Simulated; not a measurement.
**CrIr3: varying the input**

Aim: change settings of a sound input for CrIr3 at random, sound and unsound, see how each run ends, and step back from each failure until it runs.

Program: an electronic-structure code. Level of theory: DFT PBE, scalar-relativistic, plane waves, PAW for the reference; the trials change it, as their inputs show. These are calculated values, not measurements.

1 further run of the same task is left out (set aside as unsound or not needed).

### Step 1. Starting point

It takes space group Pm-3m (No. 221, cubic). The conventional cell has a = 3.814 Å, b = 3.814 Å, c = 3.814 Å, α = 90.00°, β = 90.00°, γ = 90.00°. Cr (site symmetry m-3m) is surrounded by 12 Ir at 2.70 Å. Ir (site symmetry 4/mmm) has 4 Cr at 2.70 Å and 8 Ir at 2.70 Å as nearest neighbours.

Structure file:

```
CELL_PARAMETERS angstrom
3.81414 0.00000 0.00000
0.00000 3.81414 0.00000
0.00000 0.00000 3.81414
ATOMIC_POSITIONS crystal
Cr 0.00000 0.00000 0.00000
Ir 0.00000 0.50000 0.50000
Ir 0.50000 0.50000 0.00000
Ir 0.50000 0.00000 0.50000
```

The structure comes from the Materials Project (structure only); it is used as listed.

### Step 2. The reference input

input.yaml

```yaml
crystal:
  lattice:
    - [3.8141374133, 0.0, 0.0]
    - [0.0, 3.8141374133, 0.0]
    - [0.0, 0.0, 3.8141374133]
  atoms:
    - { symbol: Cr, position: [0.0, 0.0, 0.0], spin: -3.0 }
    - { symbol: Ir, position: [0.0, 0.5, 0.5], spin: 1.0 }
    - { symbol: Ir, position: [0.5, 0.5, 0.0], spin: 1.0 }
    - { symbol: Ir, position: [0.5, 0.0, 0.5], spin: 1.0 }
basis:
  ecutwfc: 420
kpoints:
  mp_grid: { grid: [4, 4, 4] }
hamiltonian:
  xc: pbe
scf:
  occupations: { method: gaussian, width: 0.1 }
  lower_state_search: "off"
output:
  forces: true
  stress: true
  eigenvalues: true
  populations: true
magnetization:
  spin_polarized: true
```

It was run beforehand and gave: -9796.1388 eV/atom at zero smearing, pressure 0.99 GPa, largest force 0.000 eV/Å, no gap on the mesh, site moments Cr -1.61, Ir +0.22 (×3) μB, in 17 SCF cycles and 22 s.

Settings here are deliberately varied, not converged. Energies are extrapolated to zero smearing. Many trials also carry a cap on SCF cycles, which stays when other changes are undone.

### Step 3. Trial 1

input.yaml

```yaml
crystal:
  lattice:
    - [3.8141374133, 0.0, 0.0]
    - [0.0, 3.8141374133, 0.0]
    - [0.0, 0.0, 3.8141374133]
  atoms:
    - { symbol: Cr, position: [0.0, 0.0, 0.0], spin: 0.5 }
    - { symbol: Ir, position: [0.0, 0.5, 0.5], spin: 0.5 }
    - { symbol: Ir, position: [0.5, 0.5, 0.0], spin: 0.5 }
    - { symbol: Ir, position: [0.5, 0.0, 0.5], spin: 0.5 }
basis:
  ecutwfc: "12 Ha"
  ecutrho_ratio: 4
kpoints:
  mp_grid: { kspacing: 0.65 }
hamiltonian:
  xc: pbe
scf:
  occupations: { method: methfessel_paxton, width: "0.005 Ry" }
  lower_state_search: "off"
output:
  forces: true
  stress: true
  eigenvalues: true
  populations: true
magnetization:
  spin_polarized: true
  magnetic_field: 300
```

The run is started by

```sh
> dft run input.yaml --threads 1 --pin off --max-ram 1331MiB --backend cpu --events-out ev --progress --plain --runs-dir out
```

The log of the run, cut to the lines that bear on the results:

```text
Warning: basis.ecutwfc = 326.536634951856 eV is below the records' recommended 420 eV, and the density's cutoff is lower with it unless basis.ecutrho_ratio is high enough to keep the records' density cutoff: compare with a run at a higher cutoff
Warning: basis.ecutrho_ratio = 4 (ecutrho = 1306.146539807424 eV) is below the records' recommended 1680 eV
Warning: RAYON_NUM_THREADS=1 ignored (pool sized by the plan → 1); use --threads N
[...]
Pseudopotentials: kind: paw
Pseudopotential: Cr, paw, valence charge 14, recommended cutoff 420 eV (normal), Cr.paw
Pseudopotential: Ir, paw, valence charge 17, recommended cutoff 420 eV (normal), Ir.paw
Functional definition: PBE
[...]
Crystal: 4 atoms, lattice volume = 55.487 Å³
Basis set: ecut = 326.536634951856 eV, 739 PW (Γ), exchange–correlation on 48×48×48 points (8 copies of the dense FFT grid, shifted against one another)
Bands: 41, of which v1, the nominal top of the filled ones, is band 33 counted from 1 (32 counted from 0)
Symmetry: 48 space group operations
Space group: Pm-3m (ITA 221), of the structure as read, at distance tolerance 3.8e-5 Å
Magnetic group: BNS 221.92 (UNI 1594), of the structure as read, at distance tolerance 3.8e-5 Å
k-points: 4 of 27
[...]
Starting moments: Σ|m| = 2 μB on 4 of 4 sites
Magnetic field: 300 T along the axis of the moments, on the spin alone (17.3651 meV per μB along it)
[...]
SCF iter   1: F=—  HF=-39186.346729 eV  |F-HF|=—  |Δ(HF+E_count)|=         —  Δρ=1.05e-1 (↑1.05e-1 ↓8.83e-2)  dr2=2.39e1  dr2_m=3.79e-1  M=0.407 μB ∫|m|=0.436 μB  β_m=0.30  ethr=3.10e-3  ⟨swp⟩=5.0  Hψ=1017  notcnv=0
[...]
this state was not tested for a lower state beside it, because cold or Methfessel-Paxton smearing, or corrected tetrahedra, fill the levels in a way that the test cannot read (fill_not_monotonic; see scf.lower_state_search)
SCF converged after 27 iterations
an eigenvalue changed by more than its tolerance at an iteration that met the thresholds in force, so the SCF went on 1 time: the last check found none over its tolerance
Magnetization: 1.7775 μB (33.3888 up, 31.6112 down)
Absolute magnetization: 2.1209 μB (∫|ρ↑−ρ↓|, with the PAW one-centre terms)
Spin contamination: 0.1997 ħ² per cell (⟨S²⟩ above its minimum at these occupations)
Per-site moments (μB) at R_I (Å): [(1.659157550957045, 1.1125135020952208), (0.021980190903364623, 1.1125135020952208), (0.021980190903364935, 1.1125135020952208), (0.021980190903364748, 1.1125135020952208)]
Free energy (F): -39184.205057 eV
[...]
E sigma→0 (E₀):  -39184.203825 eV
Entropy (-TS):   -0.004928 eV (-1.232 meV/atom)
Fermi energy:    23.537262 eV
[...]
--- Forces (eV/Å), atoms counted from 1 ---
  atom   1  Cr    -0.00000000     0.00000000     0.00000000
  atom   2  Ir     0.00000000    -0.00000000     0.00000000
  atom   3  Ir     0.00000000     0.00000000    -0.00000000
  atom   4  Ir     0.00000000    -0.00000000     0.00000000
[...]
--- Stress (GPa, compression-positive) ---
        2.162390       0.000000      -0.000000
        0.000000       2.162390       0.000000
       -0.000000       0.000000       2.162390
  P = ⅓ Tr σ = 2.1624 GPa (21.624 kbar)
--- Band table (eV; the first three rows and the last of 8) ---
[...]
--- Löwdin populations: 4 sites ---
  site symbol       q [e]    m [muB]
     0     Cr     13.9782     1.7276
     1     Ir     16.7988     0.0221
     2     Ir     16.7988     0.0221
     3     Ir     16.7988     0.0221
  spilling = 0.009621 (of n_electrons = 65.000000)
```

Wall time 12 s (1 thread of an x86-64 CPU, shared host); peak memory 0.31 GiB.

The run converges in 27 SCF iterations on 4 irreducible k-points: pressure 2.16 GPa, no gap on the mesh, cell moment 1.78 μB. It warns that the cutoff lies under the recommended one; that the state wasn't tested for a lower one.

### Step 4. Trial 2

input.yaml

```yaml
crystal:
  lattice:
    - [3.8141374133, 0.0, 0.0]
    - [0.0, 3.8141374133, 0.0]
    - [0.0, 0.0, 3.8141374133]
  atoms:
    - { symbol: Cr, position: [0.0, 0.0, 0.0] }
    - { symbol: Ir, position: [0.0, 0.5, 0.5] }
    - { symbol: Ir, position: [0.5, 0.5, 0.0] }
    - { symbol: Ir, position: [0.5, 0.0, 0.5] }
basis:
  ecutwfc: "42 Ry"
kpoints:
  mp_grid: { kspacing: 1.3 }
hamiltonian:
  xc: pbe
scf:
  occupations: { method: gaussian, width: 0.057 }
output:
  forces: true
  stress: true
  eigenvalues: true
magnetization:
  spin_polarized: true
```

The run is started by

```sh
> dft run input.yaml --threads 1 --pin off --max-ram 1331MiB --backend cpu --events-out ev --progress --plain --runs-dir out
```

The log of the run:

```text
Warning: RAYON_NUM_THREADS=1 ignored (pool sized by the plan → 1); use --threads N
band count auto-derived: 43 (N_el = 65.0; filled up to band 33; 39 by the electrons, moments and atoms)
Engine: dft, x86_64-unknown-linux-gnu
Pseudopotentials: kind: paw
Pseudopotential: Cr, paw, valence charge 14, recommended cutoff 420 eV (normal), Cr.paw
Pseudopotential: Ir, paw, valence charge 17, recommended cutoff 420 eV (normal), Ir.paw
Functional definition: PBE
  parameter kappa = 0.804
  parameter beta = 0.06672455060314922
  exchange = pbe_x(kappa = kappa, mu = beta*pi^2/3)
  correlation = pbe_c(beta = beta)
Crystal: 4 atoms, lattice volume = 55.487 Å³
Basis set: ecut = 571.4391111657479 eV, 1743 PW (Γ), exchange–correlation on 60×60×60 points (8 copies of the dense FFT grid, shifted against one another)
Bands: 43, of which v1, the nominal top of the filled ones, is band 33 counted from 1 (32 counted from 0)
Symmetry: 48 space group operations
Space group: Pm-3m (ITA 221), of the structure as read, at distance tolerance 3.8e-5 Å
k-points: 4 of 8
Non-local potential: Cr, projectors of the file, l = 0: 3, l = 1: 2, l = 2: 3, l = 3: 1
Non-local potential: Ir, projectors of the file, l = 0: 3, l = 1: 2, l = 2: 2, l = 3: 1
PAW form: soft (Blöchl's): semilocal exchange-correlation on the pseudo side does not see the compensation charge
PAW one-centre angular grid: Cr, 590 points (default); XC on 64 Gauss nodes
PAW one-centre angular grid: Ir, 590 points (default); XC on 64 Gauss nodes
Initial density: superposition of atomic densities (chi_scale 0.1, normalization cell, long waves kept (reshape's long-wave potential 0.00 eV rms))
Initial wavefunctions: pseudopotential atomic-orbital guess
Functional: x = pbe(κ = 0.804, μ = 0.2195149727645171), c = pbe(β = 0.06672455060314922)
SCF iter   1: F=—  HF=-39185.417460 eV  |F-HF|=—  |Δ(HF+E_count)|=         —  Δρ=4.77e-2 (↑4.77e-2 ↓4.77e-2)  dr2=4.81e0  dr2_m=0.00e0  M=0.000 μB ∫|m|=0.000 μB  β_m=0.30  ethr=3.10e-3  ⟨swp⟩=7.0  Hψ=599  notcnv=0  defer=1
preconditioner: auto → Resta (q_TF=auto, 2.801 Å⁻¹)  ε∞=12.5  [insulator: Δε(μ)=0.090 eV  Ē_g=8.430 eV  σ=0.057 eV  W_gap=0.61  n_scr=18 (ndim 8)  ℏωp=28.6 eV  f_vac=0.000  D(μ)=8.26/eV (n_scr^D=122)  ε∞_Penn≈12.5]
spin=Collinear: Resta preconditioning applied to the charge; magnetization (m = ρ↑ − ρ↓) channel mixes plain (no charge-response kernel on spin).
SCF iter   2: F=—  HF=-39184.735920 eV  |F-HF|=—  |Δ(HF+E_count)|=   6.82e-1  Δρ=3.49e-2 (↑3.49e-2 ↓3.49e-2)  dr2=4.17e0  dr2_m=0.00e0  M=0.000 μB ∫|m|=0.000 μB  β_m=0.30  ethr=3.10e-3  ⟨swp⟩=2.0  Hψ=295  notcnv=0  defer=14
preconditioner: auto → Kerker (q_TF=auto, 2.801 Å⁻¹)  [metal: Δε(μ)=0.024 eV  Ē_g=8.219 eV  σ=0.057 eV  W_gap=0.23  n_scr=18 (ndim 8)  ℏωp=28.6 eV  f_vac=0.000  D(μ)=11.27/eV (n_scr^D=202)]
spin=Collinear: Kerker preconditioning applied to the charge; magnetization (m = ρ↑ − ρ↓) channel mixes plain (no charge-response kernel on spin).
SCF iter   3: F=—  HF=-39184.531611 eV  |F-HF|=—  |Δ(HF+E_count)|=   2.04e-1  Δρ=2.84e-2 (↑2.84e-2 ↓2.84e-2)  dr2=1.81e0  dr2_m=0.00e0  M=0.000 μB ∫|m|=0.000 μB  β_m=0.27  ethr=3.10e-3  ⟨swp⟩=2.0  Hψ=204  notcnv=0  defer=17
SCF iter   4: F=—  HF=-39179.560843 eV  |F-HF|=—  |Δ(HF+E_count)|=    4.97e0  Δρ=1.63e-1 (↑1.63e-1 ↓1.09e-1)  dr2=3.75e0  dr2_m=9.08e0  M=6.749 μB ∫|m|=6.749 μB  ethr=2.78e-3  ⟨swp⟩=2.2  Hψ=230  notcnv=0  defer=17
Mixer restart at iter 4: flushing history
SCF iter   5: F=—  HF=-39184.299712 eV  |F-HF|=—  |Δ(HF+E_count)|=         —  Δρ=5.18e-2 (↑5.18e-2 ↓5.02e-2)  dr2=3.47e-1  dr2_m=1.24e0  M=3.506 μB ∫|m|=3.521 μB  β_m=0.35  ethr=2.78e-3  ⟨swp⟩=3.4  Hψ=583  notcnv=0  defer=11
SCF iter   6: F=—  HF=-39184.618263 eV  |F-HF|=—  |Δ(HF+E_count)|=   3.19e-1  Δρ=4.03e-2 (↑4.03e-2 ↓3.65e-2)  dr2=6.36e-1  dr2_m=6.47e-1  M=3.225 μB ∫|m|=3.242 μB  β_m=0.49  ethr=5.33e-4  ⟨swp⟩=2.1  Hψ=525  notcnv=0  defer=27
SCF iter   7: F=—  HF=-39184.916631 eV  |F-HF|=—  |Δ(HF+E_count)|=   2.98e-1  Δρ=4.15e-2 (↑4.15e-2 ↓1.88e-2)  dr2=1.18e0  dr2_m=2.93e-1  M=3.250 μB ∫|m|=3.370 μB  β_m=0.46  ethr=5.33e-4  ⟨swp⟩=2.6  Hψ=544  notcnv=0  defer=27
SCF iter   8: F=—  HF=-39184.943950 eV  |F-HF|=—  |Δ(HF+E_count)|=   2.73e-2  Δρ=1.12e-2 (↑1.12e-2 ↓7.09e-3)  dr2=2.37e-2  dr2_m=4.01e-2  M=2.657 μB ∫|m|=3.012 μB  β_m=0.70  ethr=5.33e-4  ⟨swp⟩=2.1  Hψ=462  notcnv=0  defer=31
SCF iter   9: F=—  HF=-39184.973013 eV  |F-HF|=—  |Δ(HF+E_count)|=   2.91e-2  Δρ=3.60e-3 (↑3.60e-3 ↓2.98e-3)  dr2=5.21e-3  dr2_m=4.20e-3  M=2.540 μB ∫|m|=3.091 μB  β_m=0.81  ethr=3.64e-5  ⟨swp⟩=2.2  Hψ=519  notcnv=0  defer=35
SCF iter  10: F=—  HF=-39184.975390 eV  |F-HF|=—  |Δ(HF+E_count)|=   2.38e-3  Δρ=1.27e-3 (↑1.27e-3 ↓7.14e-4)  dr2=5.55e-4  dr2_m=4.56e-4  M=2.518 μB ∫|m|=3.095 μB  β_m=0.88  ethr=8.02e-6  ⟨swp⟩=2.2  Hψ=551  notcnv=0  defer=35
SCF iter  11: F=—  HF=-39184.975733 eV  |F-HF|=—  |Δ(HF+E_count)|=   3.43e-4  Δρ=8.51e-4 (↑8.51e-4 ↓1.54e-4)  dr2=7.03e-4  dr2_m=7.88e-5  M=2.521 μB ∫|m|=3.109 μB  β_m=0.94  ethr=8.54e-7  ⟨swp⟩=2.2  Hψ=510  notcnv=0  defer=35
SCF iter  12: F=—  HF=-39184.975677 eV  |F-HF|=—  |Δ(HF+E_count)|=   5.59e-5  Δρ=3.86e-4 (↑3.86e-4 ↓1.14e-4)  dr2=1.22e-4  dr2_m=2.50e-5  M=2.519 μB ∫|m|=3.107 μB  β_m=0.97  ethr=8.54e-7  ⟨swp⟩=1.1  Hψ=312  notcnv=0  defer=35
SCF iter  13: F=—  HF=-39184.975675 eV  |F-HF|=—  |Δ(HF+E_count)|=   2.03e-6  Δρ=6.65e-5 (↑6.29e-5 ↓6.65e-5)  dr2=2.19e-6  dr2_m=1.05e-6  M=2.519 μB ∫|m|=3.110 μB  β_m=0.90  ethr=1.87e-7  ⟨swp⟩=2.0  Hψ=399  notcnv=0  defer=35
SCF iter  14: F=—  HF=-39184.975688 eV  |F-HF|=—  |Δ(HF+E_count)|=   1.27e-5  Δρ=5.08e-5 (↑5.08e-5 ↓2.43e-5)  dr2=4.90e-6  dr2_m=2.22e-7  M=2.518 μB ∫|m|=3.109 μB  β_m=0.90  ethr=3.37e-9  ⟨swp⟩=2.1  Hψ=531  notcnv=0  defer=35
SCF iter  15: F=—  HF=-39184.975687 eV  |F-HF|=—  |Δ(HF+E_count)|=   7.46e-7  Δρ=2.06e-5 (↑2.06e-5 ↓9.42e-6)  dr2=2.88e-7  dr2_m=7.48e-8  M=2.518 μB ∫|m|=3.109 μB  β_m=0.95  ethr=3.37e-9  ⟨swp⟩=2.0  Hψ=426  notcnv=0  defer=35
SCF iter  16: F=-39184.975687 eV  HF=-39184.975687 eV  |F-HF|=5.06e-9  |Δ(HF+E_count)|=   1.69e-9  Δρ=2.20e-6 (↑2.20e-6 ↓2.17e-6)  dr2=6.65e-9  dr2_m=6.84e-10  M=2.518 μB ∫|m|=3.109 μB  ethr=1.54e-10  ⟨swp⟩=7.8  Hψ=1199  notcnv=0
SCF 1 converged in 16 iterations: F = -39184.975687 eV  dr2 = 6.65e-9
SCF converged after 16 iterations
Magnetization: 2.5182 μB (33.7591 up, 31.2409 down)
Absolute magnetization: 3.1243 μB (∫|ρ↑−ρ↓|, with the PAW one-centre terms)
Spin contamination: 0.1652 ħ² per cell (⟨S²⟩ above its minimum at these occupations)
Per-site moments (μB) at R_I (Å): [(2.457353445180605, 1.1125135020952208), (-0.07661542598109669, 1.1125135020952208), (-0.07661542598109634, 1.1125135020952208), (-0.0766154259810966, 1.1125135020952208)]
Free energy (F): -39184.975687 eV
Harris-Foulkes:  -39184.975687 eV  (|F-HF|=5.06e-9)
Internal energy: -39184.969494 eV  (E = F + TS)
E sigma→0 (E₀):  -39184.972591 eV
Entropy (-TS):   -0.006193 eV (-1.548 meV/atom)
Fermi energy:    23.396653 eV
--- Per-component energies (eV) ---
  E_band       = -437.126203
  E_kinetic    = 2209.038654
  E_local      = -4493.865861  (includes V_loc(G=0)·N_el)
  E_nonlocal   = 297.384883
  E_hartree    = 1782.332151
  E_xc         = -944.094002
  E_vxc        = -1079.154819  (∫ρ·V_xc dr)
  E_paw        = -28865.514382  (= ΣΔE_a)
  E_vpaw       = -935.198018  (= ΣTr[D̂ρ^β])
  E_aug_tail   = -0.000034  (compensation charges beyond the density's cutoff)
  E_ewald      = -9170.250902
  E_smearing   = -0.006193  (= −TS)
  E_closure    = -0.000000  (closes the sum)
  Σ components = -39184.975687   (vs F -39184.975687, Δ=0.00e0)
--- Forces (eV/Å), atoms counted from 1 ---
  atom   1  Cr    -0.00000000    -0.00000000     0.00000000
  atom   2  Ir    -0.00000000    -0.00000000     0.00000000
  atom   3  Ir    -0.00000000    -0.00000000     0.00000000
  atom   4  Ir    -0.00000000     0.00000000     0.00000000
  max |Σ_I F_I| component: 3.50e-24 eV/Å
--- Stress (GPa, compression-positive) ---
        0.250469       0.000000       0.000000
       -0.000000       0.250469      -0.000000
        0.000000       0.000000       0.250469
  P = ⅓ Tr σ = 0.2505 GPa (2.505 kbar)
--- Band table (eV; the first three rows and the last of 8) ---
  k-point 0 ↑: bands = ["-68.9508", "-68.8785", "-68.8785", "-49.6344", "-26.1033", "-26.1033", "-26.1033", "-25.6731", "-25.6731", "-25.6731", "-25.5298", "-25.5298", "-25.5298", "-20.9592", "-20.9592", "-20.9592", "13.2464", "16.0869", "16.7636", "16.7636", "17.0654", "17.0654", "17.0654", "20.5593", "20.5593", "20.5593", "22.8394", "22.8394", "24.3886", "24.3886", "24.6526", "24.6526", "24.6526", "24.9705", "25.5117", "25.5117", "25.5117", "25.5714", "25.5714", "25.5714", "33.8907", "33.8908", "35.0694"]
  k-point 1 ↑: bands = ["-68.9267", "-68.9026", "-68.8784", "-49.6344", "-26.0050", "-26.0050", "-25.8759", "-25.7722", "-25.7237", "-25.7237", "-25.6812", "-25.5784", "-25.5784", "-20.9777", "-20.9658", "-20.9658", "15.6936", "16.7192", "17.5622", "17.9779", "18.5630", "19.0350", "19.0350", "19.2172", "19.6825", "19.6825", "20.9598", "21.2472", "22.1568", "22.1568", "22.2770", "22.3592", "22.3592", "22.5189", "23.4762", "23.8079", "24.6360", "25.5171", "32.1518", "32.1518", "32.4965", "32.6112", "32.8793"]
  k-point 2 ↑: bands = ["-68.9025", "-68.9025", "-68.9025", "-49.6343", "-26.1163", "-25.9672", "-25.8683", "-25.7327", "-25.7327", "-25.7196", "-25.7196", "-25.6282", "-25.4795", "-20.9723", "-20.9679", "-20.9679", "17.5090", "17.5090", "18.3888", "18.4637", "18.9193", "18.9695", "19.3395", "19.3395", "19.6568", "19.6568", "19.7643", "20.6535", "21.5392", "21.5392", "21.5626", "22.2180", "22.5529", "22.6948", "22.6948", "22.8712", "25.5455", "26.4115", "26.9264", "26.9264", "35.3277", "35.3560", "35.8096"]
  k-point 3 ↓: bands = ["-68.9473", "-68.9473", "-68.9473", "-47.0757", "-26.3841", "-26.0450", "-26.0450", "-26.0450", "-25.6620", "-25.6620", "-25.5521", "-25.5521", "-25.5521", "-18.4467", "-18.4467", "-18.4467", "16.4679", "16.4679", "16.4679", "16.7193", "19.9141", "19.9141", "19.9141", "20.8403", "20.8403", "20.8403", "21.7076", "21.7076", "23.2347", "23.4167", "23.4167", "23.4167", "24.9274", "24.9274", "24.9274", "25.7615", "25.7615", "25.7615", "25.8400", "25.8400", "30.9403", "30.9403", "30.9403"]
```

It took 11 s on 1 thread of an x86-64 CPU, shared host; peak memory 0.36 GiB.

The run converges in 16 SCF iterations on 4 irreducible k-points: energy 104 meV per atom below the reference, pressure 0.25 GPa, no gap on the mesh, cell moment 2.52 μB. It warns that no starting moments were given.

### Step 5. Trial 3

input.yaml

```yaml
crystal:
  lattice:
    - [3.8761196119, 0.0127795365, 0.0051360785]
    - [0.0127795365, 3.8544217905, 0.0733156736]
    - [0.0051360785, 0.0733156736, 3.8307786947]
  atoms:
    - { symbol: Cr, position: [0.0, 0.0, 0.0], spin: -1.77 }
    - { symbol: Ir, position: [0.0, 0.5, 0.5], spin: 0.24 }
    - { symbol: Ir, position: [0.5, 0.5, 0.0], spin: 0.24 }
    - { symbol: Ir, position: [0.5, 0.0, 0.5], spin: 0.24 }
basis:
  ecutwfc: "15 Ry"
  ecutrho_ratio: 4
kpoints:
  mp_grid: { grid: [1, 1, 5] }
hamiltonian:
  xc: pbe
scf:
  occupations: { method: fermi_dirac }
  lower_state_search: "off"
  max_iter: 8
  convergence: { dr2_threshold: "1e-21 eV" }
output:
  forces: false
  stress: true
  eigenvalues: true
  populations: true
magnetization:
  spin_polarized: true
relax:
  adjacent_minimum: "off"
  f_tol: 0.02
md:
  timestep: 1.0
  n_steps: 3
  ensemble: nvt_langevin
  temperature: 100
  initial_velocities: maxwell_boltzmann
  seed: 17
```

The run is started by

```sh
> dft run input.yaml --threads 1 --pin off --max-ram 1331MiB --backend cpu --events-out ev --progress --plain --runs-dir out
```

The log of the run:

```text
Error: YAML parse error: relax, md: an input makes one kind of run: give each of these sections an input of its own (the manual's quickstart, § A run on a saved structure, says how one follows another)
```

It took 0.05 s on 1 thread, shared host; peak memory 0.05 GiB.

The program refuses the input.

[end of part 1 of 2]
